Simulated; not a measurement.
# MoPRu: a trial structure relaxed, part 2 of 2

Aim: relax MoPRu from this start, structure listed in a database for this formula (P-62m, No. 189), and see where it ends.

DFT PBEsol, scalar-relativistic, plane waves, PAW.

## (3) Full relaxation

The input, input.yaml:

```yaml
crystal:
  lattice:
    - [6.0132075611, 0.0, 0.0]
    - [-3.0066037805, 5.2075905061, 0.0]
    - [0.0, 0.0, 3.85743999]
  atoms:
    - { symbol: Mo, position: [0.0, 0.40593968, 0.5] }
    - { symbol: Mo, position: [0.59406032, 0.59406032, 0.5] }
    - { symbol: Mo, position: [0.40593968, 0.0, 0.5] }
    - { symbol: P, position: [0.33333333, 0.66666667, 0.0] }
    - { symbol: P, position: [0.66666667, 0.33333333, 0.0] }
    - { symbol: P, position: [0.0, 0.0, 0.5] }
    - { symbol: Ru, position: [0.0, 0.73843619, 0.0] }
    - { symbol: Ru, position: [0.26156381, 0.26156381, 0.0] }
    - { symbol: Ru, position: [0.73843619, 0.0, 0.0] }
basis:
  ecutwfc: 420
kpoints:
  mp_grid: { grid: [6, 6, 10] }
hamiltonian:
  xc: pbesol
scf:
  occupations: { method: gaussian, width: 0.1 }
output:
  forces: true
  stress: true
  eigenvalues: true
relax:
  adjacent_minimum: "off"
  f_tol: 0.01
  max_steps: 80
  cell: { stress_tol: 0.05 }
```

Run with:

```bash
$ dft run input.yaml --threads 1 --pin off --max-ram 2560MiB --backend cpu --events-out ev --progress --plain --runs-dir out
```

The log of the run:

```text
Warning: RAYON_NUM_THREADS=1 ignored (pool sized by the plan → 1); use --threads N
Engine: dft, aarch64-unknown-linux-gnu
Pseudopotentials: kind: paw
Pseudopotential: Mo, paw, valence charge 14, recommended cutoff 420 eV (normal), Mo.paw
Pseudopotential: P, paw, valence charge 5, recommended cutoff 420 eV (normal), P.paw
Pseudopotential: Ru, paw, valence charge 16, recommended cutoff 420 eV (normal), Ru.paw
Functional definition: PBEsol
  exchange = pbesol_x
  correlation = pbesol_c
Crystal: 9 atoms, lattice volume = 120.793 Å³
Basis set: ecut = 420 eV, 2347 PW (Γ), exchange–correlation on 90×90×54 points (8 copies of the dense FFT grid, shifted against one another)
Bands: 63, of which v1, the nominal top of the filled ones, is band 53 counted from 1 (52 counted from 0)
Symmetry: 12 space group operations
Space group: P-62m (ITA 189), of the structure as read, at distance tolerance 4.9e-5 Å
k-points: 42 of 360 (time reversal used)
Non-local potential: Mo, projectors of the file, l = 0: 3, l = 1: 2, l = 2: 2, l = 3: 1
Non-local potential: P, projectors of the file, l = 0: 2, l = 1: 2, l = 2: 2
Non-local potential: Ru, projectors of the file, l = 0: 3, l = 1: 2, l = 2: 2, l = 3: 1
PAW form: soft (Blöchl's): semilocal exchange-correlation on the pseudo side does not see the compensation charge
PAW frozen core: Mo, regenerated for the run's functional, and the local potential with it (the file was generated under x = pbe(κ = 0.804, μ = 0.2195149727645171), c = pbe(β = 0.06672455060314922))
PAW frozen core: P, regenerated for the run's functional, and the local potential with it (the file was generated under x = pbe(κ = 0.804, μ = 0.2195149727645171), c = pbe(β = 0.06672455060314922))
PAW frozen core: Ru, regenerated for the run's functional, and the local potential with it (the file was generated under x = pbe(κ = 0.804, μ = 0.2195149727645171), c = pbe(β = 0.06672455060314922))
PAW one-centre angular grid: Mo, 590 points (default); XC on 64 Gauss nodes
PAW one-centre angular grid: P, 110 points (default); XC on 64 Gauss nodes
PAW one-centre angular grid: Ru, 590 points (default); XC on 64 Gauss nodes
Initial density: superposition of atomic densities (neutral atoms: chi_scale 0, normalization atom), corrected by the library's trained network
Initial wavefunctions: pseudopotential atomic-orbital guess
Functional: x = pbesol(κ = 0.804, μ = 0.12345679012345678), c = pbesol(β = 0.046)
SCF iter   1: F=—  HF=-34367.196020 eV  |F-HF|=—  |Δ(HF+E_count)|=         —  Δρ=1.33e-2  dr2=3.03e-1  ethr=1.77e-3  ⟨swp⟩=5.6  Hψ=9511  notcnv=0
preconditioner: auto → Kerker (q_TF=auto, 2.665 Å⁻¹)  [metal: Δε(μ)=0.002 eV  Ē_g=6.206 eV  σ=0.100 eV  W_gap=0.01  n_scr=44 (ndim 8)  ℏωp=25.5 eV  f_vac=0.000  D(μ)=11.05/eV (n_scr^D=148)]
SCF iter   2: F=—  HF=-34367.169216 eV  |F-HF|=—  |Δ(HF+E_count)|=   2.68e-2  Δρ=5.99e-3  dr2=5.97e-2  ethr=2.89e-4  ⟨swp⟩=1.0  Hψ=3066  notcnv=0
SCF iter   3: F=—  HF=-34367.164348 eV  |F-HF|=—  |Δ(HF+E_count)|=   4.87e-3  Δρ=9.54e-4  dr2=1.07e-3  ethr=5.69e-5  ⟨swp⟩=2.2  Hψ=3048  notcnv=0
SCF iter   4: F=—  HF=-34367.164261 eV  |F-HF|=—  |Δ(HF+E_count)|=   8.71e-5  Δρ=1.24e-4  dr2=3.40e-5  ethr=1.02e-6  ⟨swp⟩=2.1  Hψ=4187  notcnv=0
SCF iter   5: F=—  HF=-34367.164285 eV  |F-HF|=—  |Δ(HF+E_count)|=   2.34e-5  Δρ=4.72e-5  dr2=4.60e-6  ethr=3.24e-8  ⟨swp⟩=2.0  Hψ=4367  notcnv=0
SCF iter   6: F=—  HF=-34367.164284 eV  |F-HF|=—  |Δ(HF+E_count)|=   7.61e-7  Δρ=1.17e-5  dr2=1.69e-7  ethr=4.38e-9  ⟨swp⟩=2.0  Hψ=3431  notcnv=0
SCF iter   7: F=-34367.164284 eV  HF=-34367.164284 eV  |F-HF|=1.67e-9  |Δ(HF+E_count)|=   1.55e-8  Δρ=2.04e-6  dr2=3.53e-9  ethr=9.52e-11  ⟨swp⟩=8.6  Hψ=10045  notcnv=0
SCF 1 converged in 7 iterations: F = -34367.164284 eV  dr2 = 3.53e-9
relax step   1: F+E_penalty+E_count = -34367.16428382 eV  Δ(F+E_penalty+E_count) = +0.000e0 eV  max|allowed force component| = 1.574e-1 eV/Å  Δτ_max = 0.0000 Å  P = -1.651 GPa  Ω = 120.793 Å³  (7 SCF iters, dr2 threshold 1.00e-7 eV, accepted)
Crystal: 9 atoms, lattice volume = 119.482 Å³
Initial density: handed on by an earlier stage of this run
Initial wavefunctions: those handed on with the density
iter 1 solved again at ethr=3.70e-6 eV; its pass at ethr=3.10e-3 eV (dr2=3.89e-3 eV) is discarded
SCF iter   1: F=—  HF=-34367.172374 eV  |F-HF|=—  |Δ(HF+E_count)|=         —  Δρ=1.89e-3  dr2=3.81e-3  ethr=3.70e-6  ⟨swp⟩=2.0  Hψ=11386  notcnv=0
preconditioner: auto → Kerker (q_TF=auto, 2.670 Å⁻¹)  [metal: Δε(μ)=0.002 eV  Ē_g=6.274 eV  σ=0.100 eV  W_gap=0.01  n_scr=44 (ndim 8)  ℏωp=25.6 eV  f_vac=0.000  D(μ)=10.79/eV (n_scr^D=136)]
SCF iter   2: F=—  HF=-34367.171744 eV  |F-HF|=—  |Δ(HF+E_count)|=   6.30e-4  Δρ=1.07e-3  dr2=1.07e-3  ethr=3.63e-6  ⟨swp⟩=1.0  Hψ=2646  notcnv=0
SCF iter   3: F=—  HF=-34367.171485 eV  |F-HF|=—  |Δ(HF+E_count)|=   2.59e-4  Δρ=1.55e-4  dr2=1.79e-5  ethr=1.02e-6  ⟨swp⟩=2.2  Hψ=3756  notcnv=0
SCF iter   4: F=—  HF=-34367.171506 eV  |F-HF|=—  |Δ(HF+E_count)|=   2.10e-5  Δρ=2.25e-5  dr2=3.89e-7  ethr=1.70e-8  ⟨swp⟩=2.2  Hψ=4038  notcnv=0
iter 5 did not close the SCF: its close was put off for the readings that it lacked (scf_convergence_deferred on its scf_iter line)
SCF iter   5: F=-34367.171506 eV  HF=-34367.171506 eV  |F-HF|=1.13e-8  |Δ(HF+E_count)|=   1.44e-8  Δρ=5.84e-6  dr2=2.77e-8  ethr=3.70e-10  ⟨swp⟩=2.2  Hψ=4688  notcnv=0
SCF iter   6: F=-34367.171506 eV  HF=-34367.171506 eV  |F-HF|=4.44e-10  |Δ(HF+E_count)|=   4.41e-9  Δρ=1.33e-6  dr2=1.21e-9  ethr=2.64e-11  ⟨swp⟩=1.6  Hψ=7326  notcnv=0
SCF 2 converged in 6 iterations: F = -34367.171506 eV  dr2 = 1.21e-9
relax step   2: F+E_penalty+E_count = -34367.17150631 eV  Δ(F+E_penalty+E_count) = -7.222e-3 eV  max|allowed force component| = 2.409e-2 eV/Å  Δτ_max = 0.0145 Å  P = +1.166 GPa  Ω = 119.482 Å³  energy of the carried Pulay correction = +3.489e-4 eV  (6 SCF iters, dr2 threshold 9.00e-7 eV, accepted)
Crystal: 9 atoms, lattice volume = 119.916 Å³
iter 1 solved again at ethr=5.35e-7 eV; its pass at ethr=3.10e-3 eV (dr2=5.61e-4 eV) is discarded
SCF iter   1: F=—  HF=-34367.173622 eV  |F-HF|=—  |Δ(HF+E_count)|=         —  Δρ=6.60e-4  dr2=5.81e-4  ethr=5.35e-7  ⟨swp⟩=2.0  Hψ=11070  notcnv=0
preconditioner: auto → Kerker (q_TF=auto, 2.669 Å⁻¹)  [metal: Δε(μ)=0.010 eV  Ē_g=6.247 eV  σ=0.100 eV  W_gap=0.05  n_scr=44 (ndim 8)  ℏωp=25.6 eV  f_vac=0.000  D(μ)=10.85/eV (n_scr^D=136)]
SCF iter   2: F=—  HF=-34367.173574 eV  |F-HF|=—  |Δ(HF+E_count)|=   4.81e-5  Δρ=3.35e-4  dr2=1.23e-4  ethr=5.35e-7  ⟨swp⟩=1.0  Hψ=2647  notcnv=0
SCF iter   3: F=—  HF=-34367.173548 eV  |F-HF|=—  |Δ(HF+E_count)|=   2.61e-5  Δρ=6.91e-5  dr2=6.04e-6  ethr=1.17e-7  ⟨swp⟩=2.1  Hψ=3973  notcnv=0
iter 4 did not close the SCF: its close was put off for the readings that it lacked (scf_convergence_deferred on its scf_iter line)
SCF iter   4: F=-34367.173547 eV  HF=-34367.173547 eV  |F-HF|=5.68e-8  |Δ(HF+E_count)|=   1.37e-6  Δρ=1.21e-5  dr2=1.26e-7  ethr=5.75e-9  ⟨swp⟩=2.0  Hψ=3723  notcnv=0
iter 5 did not close the SCF: its close was put off for the readings that it lacked (scf_convergence_deferred on its scf_iter line)
SCF iter   5: F=-34367.173547 eV  HF=-34367.173547 eV  |F-HF|=4.01e-9  |Δ(HF+E_count)|=   2.92e-8  Δρ=2.54e-6  dr2=7.43e-9  ethr=1.20e-10  ⟨swp⟩=2.0  Hψ=4835  notcnv=0
SCF iter   6: F=-34367.173547 eV  HF=-34367.173547 eV  |F-HF|=1.31e-10  |Δ(HF+E_count)|=   1.17e-9  Δρ=4.56e-7  dr2=2.74e-10  ethr=7.07e-12  ⟨swp⟩=1.0  Hψ=6367  notcnv=0
SCF 3 converged in 6 iterations: F = -34367.173547 eV  dr2 = 2.74e-10
relax step   3: F+E_penalty+E_count = -34367.17354678 eV  Δ(F+E_penalty+E_count) = -2.040e-3 eV  max|allowed force component| = 3.486e-2 eV/Å  Δτ_max = 0.0038 Å  P = +0.136 GPa  Ω = 119.916 Å³  energy of the carried Pulay correction = +2.330e-4 eV  (6 SCF iters, dr2 threshold 9.00e-7 eV, accepted)
[... 11 lines left out ...]
relax step   4: F+E_penalty+E_count = -34367.17353566 eV  Δ(F+E_penalty+E_count) = +1.113e-5 eV  max|allowed force component| = 3.337e-2 eV/Å  Δτ_max = 0.0025 Å  P = -0.166 GPa  Ω = 120.007 Å³  energy of the carried Pulay correction = +2.088e-4 eV  (6 SCF iters, dr2 threshold 1.18e-7 eV, accepted)
[... 12 lines left out ...]
relax step   5: F+E_penalty+E_count = -34367.17367031 eV  Δ(F+E_penalty+E_count) = -1.347e-4 eV  max|allowed force component| = 6.361e-4 eV/Å  Δτ_max = 0.0013 Å  P = +0.001 GPa  Ω = 119.953 Å³  energy of the carried Pulay correction = +2.233e-4 eV  (6 SCF iters, dr2 threshold 8.28e-8 eV, accepted)
Initial wavefunctions: pseudopotential atomic-orbital guess (no wavefunctions were taken with the density)
iter 1 solved again at ethr=1.27e-7 eV; its pass at ethr=3.10e-3 eV (dr2=1.34e-4 eV) is discarded
SCF iter   1: F=—  HF=-34367.173426 eV  |F-HF|=—  |Δ(HF+E_count)|=         —  Δρ=1.27e-5  dr2=2.79e-8  ethr=1.27e-7  ⟨swp⟩=3.0  Hψ=16822  notcnv=0
eigensolver tolerance schedule: the retry pair's looser diagonalisation over-reported the residual by 4790.70 of it (diagonalisation noise at 0.24 of the residual, at the tolerance the schedule requests for it); recorded, not acted on — ethr = c·dr2/N_el stays at c = 1.0e-1
preconditioner: auto → Kerker (q_TF=auto, 2.668 Å⁻¹)  [metal: Δε(μ)=0.012 eV  Ē_g=6.244 eV  σ=0.100 eV  W_gap=0.06  n_scr=44 (ndim 8)  ℏωp=25.6 eV  f_vac=0.000  D(μ)=10.86/eV (n_scr^D=136)]
SCF iter   2: F=—  HF=-34367.173459 eV  |F-HF|=—  |Δ(HF+E_count)|=   3.20e-5  Δρ=6.51e-6  dr2=6.85e-9  ethr=2.66e-11  ⟨swp⟩=3.0  Hψ=5261  notcnv=0
iter 3 did not close the SCF: its close was put off for the readings that it lacked (scf_convergence_deferred on its scf_iter line)
SCF iter   3: F=-34367.173459 eV  HF=-34367.173459 eV  |F-HF|=5.82e-11  |Δ(HF+E_count)|=   3.43e-9  Δρ=6.85e-7  dr2=8.61e-11  ethr=6.52e-12  ⟨swp⟩=3.0  Hψ=4861  notcnv=0
iter 4 did not close the SCF: its close was put off for the readings that it lacked (scf_convergence_deferred on its scf_iter line)
SCF iter   4: F=-34367.173459 eV  HF=-34367.173459 eV  |F-HF|=0.00e0  |Δ(HF+E_count)|=  7.28e-11  Δρ=1.08e-7  dr2=5.59e-12  ethr=1.00e-12  ⟨swp⟩=1.0  Hψ=2646  notcnv=0
iter 5 did not close the SCF: its close was put off for the readings that it lacked (scf_convergence_deferred on its scf_iter line)
SCF iter   5: F=-34367.173459 eV  HF=-34367.173459 eV  |F-HF|=1.46e-11  |Δ(HF+E_count)|=  7.28e-12  Δρ=1.68e-8  dr2=2.08e-13  ethr=1.00e-12  ⟨swp⟩=1.0  Hψ=2646  notcnv=0
iter 6 did not close the SCF: its close was put off for the readings that it lacked (scf_convergence_deferred on its scf_iter line)
SCF iter   6: F=-34367.173459 eV  HF=-34367.173459 eV  |F-HF|=0.00e0  |Δ(HF+E_count)|=  7.28e-12  Δρ=4.51e-9  dr2=1.62e-14  ethr=1.00e-12  ⟨swp⟩=1.0  Hψ=2646  notcnv=0
SCF iter   7: F=-34367.173459 eV  HF=-34367.173459 eV  |F-HF|=0.00e0  |Δ(HF+E_count)|=    0.00e0  Δρ=1.22e-9  dr2=1.37e-15  ethr=1.00e-12  ⟨swp⟩=2.0  Hψ=5599  notcnv=0
SCF 6 converged in 7 iterations: F = -34367.173459 eV  dr2 = 1.37e-15
relax step   6: F+E_penalty+E_count = -34367.17345853 eV  Δ(F+E_penalty+E_count) = +2.118e-4 eV  max|allowed force component| = 6.369e-4 eV/Å  Δτ_max = 0.0000 Å  P = +0.002 GPa  Ω = 119.953 Å³  stress off target by 1.65e-3 GPa  SCF on the basis re-selected at this cell (its energy is not comparable with the rows above)  (7 SCF iters)
basis re-selected at this cell: Δ(F+E_penalty+E_count) = +2.118e-4 eV, ΔP = +0.000 GPa vs the last step (what re-selecting the basis moved, of the pressure what is left beyond the Pulay correction that the steps carried, after the strain that the cell walked since its last selection, with what the two solves' SCF thresholds leave and, on support functions, any second-order correction that the steps lacked; it is no measure of the basis error at this ecutwfc). This SCF's stress stands 1.65e-3 GPa from its target on what of the cell is left free (relax.cell.stress_tol is 5.00e-2 GPa) and its largest allowed force component is 6.37e-4 eV/Å (relax.f_tol is 1.00e-2 eV/Å): within both
SCF converged after 7 iterations
Free energy (F): -34367.173459 eV
Harris-Foulkes:  -34367.173459 eV  (|F-HF|=0.00e0)
Internal energy: -34367.119154 eV  (E = F + TS)
E sigma→0 (E₀):  -34367.146306 eV
Entropy (-TS):   -0.054304 eV (-6.034 meV/atom)
Fermi energy:    20.340233 eV
--- Per-component energies (eV) ---
  E_band       = -311.126335
  E_kinetic    = 3110.257975
  E_local      = -7191.747685  (includes V_loc(G=0)·N_el)
  E_nonlocal   = 1569.348535
  E_hartree    = 2465.035228
  E_xc         = -1311.953357
  E_vxc        = -1601.176559  (∫ρ·V_xc dr)
  E_paw        = -21294.106738  (= ΣΔE_a)
  E_vpaw       = -1127.878611  (= ΣTr[D̂ρ^β])
  E_aug_tail   = -0.000450  (compensation charges beyond the density's cutoff)
  E_ewald      = -11715.478737
  E_core_change = 1.526074  (= ΣΔE_core)
  E_smearing   = -0.054304  (= −TS)
  E_closure    = -0.000000  (closes the sum)
  Σ components = -34367.173459   (vs F -34367.173459, Δ=0.00e0)
--- Forces (eV/Å), atoms counted from 1 ---
  atom   1  Mo     0.00031847    -0.00055160     0.00000000
  atom   2  Mo     0.00031847     0.00055160    -0.00000000
  atom   3  Mo    -0.00063693     0.00000000    -0.00000000
  atom   4  P     -0.00000000     0.00000000     0.00000000
  atom   5  P     -0.00000000     0.00000000     0.00000000
  atom   6  P      0.00000000    -0.00000000     0.00000000
  atom   7  Ru    -0.00020625     0.00035724     0.00000000
  atom   8  Ru    -0.00020625    -0.00035724    -0.00000000
  atom   9  Ru     0.00041250    -0.00000000     0.00000000
  max |Σ_I F_I| component: 4.18e-17 eV/Å
--- Stress (GPa, compression-positive) ---
        0.001645       0.000000       0.000000
        0.000000       0.001645      -0.000000
        0.000000      -0.000000       0.001467
  P = ⅓ Tr σ = 0.0016 GPa (0.016 kbar)
--- Band table (eV; the first three rows and the last of 42) ---
  k-point 0: bands = ["-52.3050", "-52.2630", "-52.2630", "-40.5529", "-40.5228", "-40.5228", "-22.7163", "-22.5044", "-22.5044", "-22.3196", "-22.3196", "-22.3135", "-22.3127", "-22.2564", "-22.2564", "-14.8955", "-14.7279", "-14.7279", "-14.7140", "-14.6846", "-14.6846", "-14.5666", "-14.5478", "-14.5478", "7.0051", "8.5515", "9.0816", "13.6699", "13.6699", "13.7797", "14.2437", "14.5737", "14.5737", "15.2947", "15.7386", "15.7386", "16.4827", "16.4827", "16.8373", "16.8373", "17.1844", "17.4173", "17.5528", "17.5528", "17.7408", "17.7408", "19.4404", "19.4404", "19.6451", "19.7815", "19.7815", "20.3713", "20.8134", "21.0542", "21.0542", "21.5936", "21.5936", "21.7679", "21.8685", "21.8952", "22.6586", "22.9954", "22.9954"]
  k-point 1: bands = ["-52.3049", "-52.2629", "-52.2629", "-40.5529", "-40.5227", "-40.5227", "-22.7160", "-22.5050", "-22.5050", "-22.3193", "-22.3193", "-22.3132", "-22.3132", "-22.2582", "-22.2582", "-14.8955", "-14.7265", "-14.7265", "-14.7195", "-14.6866", "-14.6866", "-14.5672", "-14.5478", "-14.5478", "7.0956", "8.5720", "9.0360", "13.7517", "13.7517", "13.7776", "14.3386", "14.6395", "14.6395", "15.1627", "15.6734", "15.6734", "16.3847", "16.3847", "16.7511", "16.7511", "17.0786", "17.3612", "17.3612", "17.4128", "18.2696", "18.2696", "19.2537", "19.2537", "19.6348", "19.8804", "19.8804", "20.0729", "20.9110", "21.0457", "21.0457", "21.6246", "21.6246", "21.6343", "21.9733", "22.0521", "22.6139", "23.0109", "23.0109"]
  k-point 2: bands = ["-52.3047", "-52.2628", "-52.2628", "-40.5528", "-40.5223", "-40.5223", "-22.7153", "-22.5066", "-22.5066", "-22.3186", "-22.3186", "-22.3145", "-22.3123", "-22.2629", "-22.2629", "-14.8955", "-14.7338", "-14.7227", "-14.7227", "-14.6920", "-14.6920", "-14.5688", "-14.5478", "-14.5478", "7.3515", "8.6206", "8.9219", "13.7608", "13.9740", "13.9740", "14.5884", "14.7626", "14.7941", "14.7941", "15.4457", "15.4457", "16.4129", "16.4129", "16.4432", "16.4432", "16.9087", "17.4699", "17.5469", "17.5469", "18.6328", "18.6328", "19.1136", "19.1136", "19.5453", "19.6474", "20.0131", "20.0131", "20.8503", "20.9366", "21.0536", "21.0536", "21.6303", "21.6303", "22.4477", "22.4590", "22.7869", "23.0554", "23.0554"]
  k-point 41: bands = ["-52.3040", "-52.2628", "-52.2628", "-40.5368", "-40.5368", "-40.5215", "-22.7099", "-22.5047", "-22.5047", "-22.3295", "-22.3295", "-22.3266", "-22.3007", "-22.2710", "-22.2710", "-14.7889", "-14.7889", "-14.7334", "-14.7334", "-14.7152", "-14.6400", "-14.6276", "-14.5735", "-14.5735", "8.5785", "8.5785", "8.5989", "12.8177", "13.6495", "13.6495", "14.6685", "14.6685", "14.8103", "15.4421", "15.4421", "15.4599", "16.9580", "17.1168", "17.1854", "17.1854", "17.1964", "17.3657", "17.3657", "17.9698", "17.9698", "18.5138", "18.5138", "18.6689", "18.9312", "18.9312", "19.9577", "20.2297", "20.4398", "20.4398", "21.5755", "21.6711", "21.9275", "21.9275", "22.0654", "22.0654", "24.0997", "24.0997", "24.1493"]
--- Relaxed structure (5 steps of the walk, 5 accepted, 1 SCFs on fresh bases) ---
  F+E_penalty+E_count = -34367.17345853 eV   max|allowed force component| = 6.369e-4 eV/Å   (the final SCF, on the basis selected at the relaxed cell)
  cell:  # Å, volume = 119.9526 Å³
    - [6.006601813220306, -2.8835674052530145e-11, -6.532877023331566e-19]
    - [-3.0033009065851806, 5.201869760680874, 3.2664385116386263e-19]
    - [-4.1908051274786375e-19, 3.185801981113102e-34, 3.839029091278163]
  atoms:
    - { symbol: Mo, position: [-5.5476266239229e-17, 0.40774686566850016, 0.5] }
    - { symbol: Mo, position: [0.5922531343314998, 0.5922531343314997, 0.5] }
    - { symbol: Mo, position: [0.40774686566850027, 2.3052498985906558e-20, 0.5] }
    - { symbol: P, position: [0.3333333333333333, 0.6666666666666665, 7.236680611683339e-36] }
    - { symbol: P, position: [0.6666666666666666, 0.3333333333333333, -1.925929944387236e-34] }
    - { symbol: P, position: [7.701958572669246e-20, 8.191778455875197e-20, 0.5] }
    - { symbol: Ru, position: [1.1102230246251565e-16, 0.7396431153577164, -1.7406698705654527e-20] }
    - { symbol: Ru, position: [0.2603568846422835, 0.2603568846422835, -1.7406698705944193e-20] }
    - { symbol: Ru, position: [0.7396431153577165, 4.170910170237821e-20, 3.481339741159869e-20] }
```

It took 3.7 min on 1 thread of Arm Neoverse V1, shared host; peak memory 0.53 GiB.

Step by step:

| step | energy from step 1 (eV/cell) | largest force component (eV/Å) | pressure (GPa) | volume (Å³) |
| --- | --- | --- | --- | --- |
| 1 | 0.0000 | 0.1574 | -1.65 | 120.79 |
| 2 | -0.0072 | 0.0241 | 1.17 | 119.48 |
| 3 | -0.0093 | 0.0349 | 0.14 | 119.92 |
| 4 | -0.0093 | 0.0334 | -0.17 | 120.01 |
| 5 | -0.0094 | 0.0006 | 0.00 | 119.95 |
| 6 | -0.0092 | 0.0006 | 0.00 | 119.95 |

Step 1 is the start. Step 6 repeats the geometry before it on a plane-wave basis chosen anew for that cell, so its energy need not be comparable with the rows above.

|  | before | after | change |
| --- | --- | --- | --- |
| a (Å) | 6.013 | 6.007 | -0.1 % |
| b (Å) | 6.013 | 6.007 | -0.1 % |
| c (Å) | 3.857 | 3.839 | -0.5 % |
| volume (Å³/atom) | 13.42 | 13.33 | -0.7 % |
| shortest distance (Å) | 2.251 | 2.254 | +0.1 % |
| space group (0.01 Å) | P-62m | P-62m | same |

Forces and stress were held to the start's 12 operations: a distortion of lower symmetry was not tested.

## (4) Results

This closing draws on all 2 parts. Changes of volume or cell count from the first structure of part 1.

Formation energies count from the elements, computed with the same settings in runs not shown here.

```
                          quantity                                                                       value
                              cell  a = 6.007 Å, b = 6.007 Å, c = 3.839 Å, α = 90.00°, β = 90.00°, γ = 120.00°
                       space group                                                             P-62m (No. 189)
                            volume                                                               13.33 Å³/atom
                   gap on the mesh                                                                none (metal)
formation energy from the elements                                                              -0.567 eV/atom
```

**Reading.** The space group stayed P-62m, and from the first guess the volume went from 13.42 to 13.33 Å³/atom. With -0.57 eV/atom it lies under the elements, which doesn't yet make it stable against other compounds of them.
